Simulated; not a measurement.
**K2LiAlH6 (Fm-3m): cell relaxations under several functionals, by script**

The task is cell relaxations under several functionals, for K2LiAlH6 (Fm-3m).

All numbers are computed with an electronic-structure code, driven from Python. The levels of theory stand in the script.

## Step 1: Starting point

It takes space group Fm-3m (No. 225, cubic). The conventional cell has a = 7.761 Å, b = 7.761 Å, c = 7.761 Å, α = 90.00°, β = 90.00°, γ = 90.00°. K (site symmetry -43m) has 12 H at 2.75 Å as nearest neighbours. Li (site symmetry m-3m) is surrounded by 6 H at 2.11 Å. Around Al (site symmetry m-3m) lie 6 H at 1.77 Å. H (site symmetry 4mm) is surrounded by 1 Al at 1.77 Å and 1 Li at 2.11 Å.

No structure file is read: the coordinates are typed or built in the script.

## Step 2: The code

File k2lialh6.py:

```python
# -*- coding: utf-8 -*-
"""Relaxed cell of K2LiAlH6 under several functionals."""

from dataclasses import dataclass

import dft as az
import numpy as np


@dataclass(frozen=True)
class Options:
    smearing: str = "fixed"
    force_tol: float = 0.005


settings = Options()

def edges_and_angles(cell):
    cell = np.asarray(cell)
    a, b, c = np.linalg.norm(cell, axis=1)
    cosines = cell[1] @ cell[2] / (b * c), cell[0] @ cell[2] / (a * c), cell[0] @ cell[1] / (a * b)
    return (a, b, c, *np.degrees(np.arccos(cosines)))

lattice = az.Lattice.of(
    (0.0, 3.88035, 3.88035),
    (3.88035, 0.0, 3.88035),
    (3.88035, 3.88035, 0.0),
)
sites = [
    ("K", (0.75, 0.75, 0.75)),
    ("K", (0.25, 0.25, 0.25)),
    ("Li", (0.5, 0.5, 0.5)),
    ("Al", (0.0, 0.0, 0.0)),
    ("H", (0.77211, 0.22789, 0.22789)),
    ("H", (0.77211, 0.22789, 0.77211)),
    ("H", (0.22789, 0.77211, 0.77211)),
    ("H", (0.22789, 0.77211, 0.22789)),
    ("H", (0.22789, 0.22789, 0.77211)),
    ("H", (0.77211, 0.77211, 0.22789)),
]
crystal = az.Crystal(lattice=lattice)
for symbol, position in sites:
    crystal = crystal.atom(symbol, position)

base = (
    crystal.calculation()
    .occupations(settings.smearing)
    .basis(17 * az.Ha)
    .kpoints(6)
    .relax(cell=True, force_tolerance=settings.force_tol)
)

levels = [("lda", "none"), ("blyp", "d3bj"), ("pbesol", "none")]
print("level            a       b       c    alpha   beta  gamma  V/atom  steps")
for name, dispersion in levels:
    seen = []
    run = base.functional(name, dispersion=dispersion).session().plan()
    res = run.execute(on_event=lambda e: seen.append(e) if e["event"] == "relax_step" else None)
    cell = res.lattice.cell_ang
    label = name if dispersion == "none" else f"{name}+{dispersion}"
    print("{:13s} {:7.4f} {:7.4f} {:7.4f} {:6.2f} {:6.2f} {:6.2f}".format(label, *edges_and_angles(cell)), f"{abs(np.linalg.det(cell)) / len(res.lattice.sites):7.3f} {len(seen):5d}")
```

## Step 3: The calls as engine input

The engine receives this input (first run):

```yaml
crystal:
  lattice:
    - [0.0, 3.88035, 3.88035]
    - [3.88035, 0.0, 3.88035]
    - [3.88035, 3.88035, 0.0]
  atoms:
    - { symbol: K, position: [0.75, 0.75, 0.75] }
    - { symbol: K, position: [0.25, 0.25, 0.25] }
    - { symbol: Li, position: [0.5, 0.5, 0.5] }
    - { symbol: Al, position: [0.0, 0.0, 0.0] }
    - { symbol: H, position: [0.77211, 0.22789, 0.22789] }
    - { symbol: H, position: [0.77211, 0.22789, 0.77211] }
    - { symbol: H, position: [0.22789, 0.77211, 0.77211] }
    - { symbol: H, position: [0.22789, 0.77211, 0.22789] }
    - { symbol: H, position: [0.22789, 0.22789, 0.77211] }
    - { symbol: H, position: [0.77211, 0.77211, 0.22789] }
basis:
  ecutwfc: 462.593566181796
kpoints:
  mp_grid:
    grid: [6, 6, 6]
hamiltonian:
  xc: lda
  dispersion: none
scf:
  occupations:
    method: fixed
relax:
  f_tol: 0.005
  cell: {}
```

## Step 4: The run

Started as:

```
$ python k2lialh6.py
```

What it wrote:

```text
level            a       b       c    alpha   beta  gamma  V/atom  steps
lda            5.3562  5.3562  5.3562  60.00  60.00  60.00  10.866     5
blyp+d3bj      5.3539  5.3539  5.3539  60.00  60.00  60.00  10.851     5
pbesol         5.4530  5.4530  5.4530  60.00  60.00  60.00  11.465     4
```

Run time: 34 s. Hardware: 1 thread of Arm Neoverse V1, shared host; peak memory 0.48 GiB.

## Step 5: Inputs of later runs

The engine's inputs for the other runs:

Run 2, against run 1:

```diff
@@ -23,2 +23,2 @@
-  xc: lda
-  dispersion: none
+  xc: blyp
+  dispersion: d3bj
```

Run 3, against run 1:

```diff
@@ -23 +23 @@
-  xc: lda
+  xc: pbesol
```

## Step 6: The engine's runs

From the records of these 3 runs:

```tsv
run	functional	dispersion	energy (eV/atom)	final volume (Å³/atom)	pressure (GPa)	gap on the mesh (eV)	SCF cycles in all	CPU time (s)
1	lda	none	-380.4128	10.87	-0.03	2.33	24	11
2	blyp	d3bj	-393.4456	10.85	-0.03	3.04	26	12
3	pbesol	none	-385.6380	11.47	0.00	2.33	21	9.8
```

Totals under unlike functionals or potentials can't be compared directly.

## Step 7: How the relaxation of run 1 went

The steps of the relaxation:

```
step  energy from step 1 (eV/cell)  largest force component (eV/Å)  pressure (GPa)  volume (Å³)
   1                        0.0000                          0.1419           -1.90       116.85
   2                       -0.0589                          0.1215            0.72       105.69
   3                       -0.0728                          0.0005           -0.14       109.03
   4                       -0.0730                          0.0010           -0.01       108.66
   5                       -0.0716                          0.0011           -0.03       108.66
```

Step 1 is the start. Step 5 repeats the geometry before it on a plane-wave basis chosen anew for that cell, so its energy need not be comparable with the rows above.

Lengths and angles in the start's conventional setting:

|  | before | after | change |
| --- | --- | --- | --- |
| a (Å) | 7.761 | 7.575 | -2.4 % |
| b (Å) | 7.761 | 7.575 | -2.4 % |
| c (Å) | 7.761 | 7.575 | -2.4 % |
| volume (Å³/atom) | 11.69 | 10.87 | -7.0 % |
| shortest distance (Å) | 1.769 | 1.769 | 0.0 % |
| space group (0.01 Å) | Fm-3m | Fm-3m | same |

Forces and stress were held to the start's 48 operations: a distortion of lower symmetry was not tested.

## Step 8: The relaxation of run 3, step by step

The steps of the relaxation:

```
step  E - E(step 1) (eV/cell)  largest force component (eV/Å)  pressure (GPa)  volume (Å³)
   1                   0.0000                          0.1521           -0.13       116.85
   2                  -0.0110                          0.0492            0.22       113.40
   3                  -0.0131                          0.0017            0.01       114.65
   4                  -0.0126                          0.0017            0.00       114.65
```

Step 1 is the start. Step 4 repeats the geometry before it on a plane-wave basis chosen anew for that cell, so its energy need not be comparable with the rows above.

Lengths and angles in the start's conventional setting:

|  | before | after | change |
| --- | --- | --- | --- |
| a (Å) | 7.761 | 7.712 | -0.6 % |
| b (Å) | 7.761 | 7.712 | -0.6 % |
| c (Å) | 7.761 | 7.712 | -0.6 % |
| volume (Å³/atom) | 11.69 | 11.47 | -1.9 % |
| shortest distance (Å) | 1.769 | 1.783 | +0.8 % |
| space group (0.01 Å) | Fm-3m | Fm-3m | same |

Forces and stress were held to the start's 48 operations: a distortion of lower symmetry was not tested.

## Step 9: Results

| quantity | value |
| --- | --- |
| runs compared | 3 |
| relaxed volume | 10.85 (blyp d3bj) to 11.47 Å³/atom (pbesol) |
| gap on the mesh | 2.33 (lda) to 3.04 eV (blyp) |

**Reading.** From smallest to largest: BLYP+D3BJ (10.85 Å³ an atom, -7.1 % against the start), LDA (10.87 Å³ an atom, -7.0 % against the start) and PBEsol (11.47 Å³ an atom, -1.9 % against the start). The spread is 5.7 % in volume. In run 1, over 3 moves the cell shrank by 7.0 % in volume, and the space group stayed Fm-3m. In run 3, the volume shrank by 1.9 % over 2 moves, and the space group stayed Fm-3m. Edges and angles that the script prints are those of the cell as typed, here a primitive one. This cell is a computed structure, which may not be the phase found in nature.
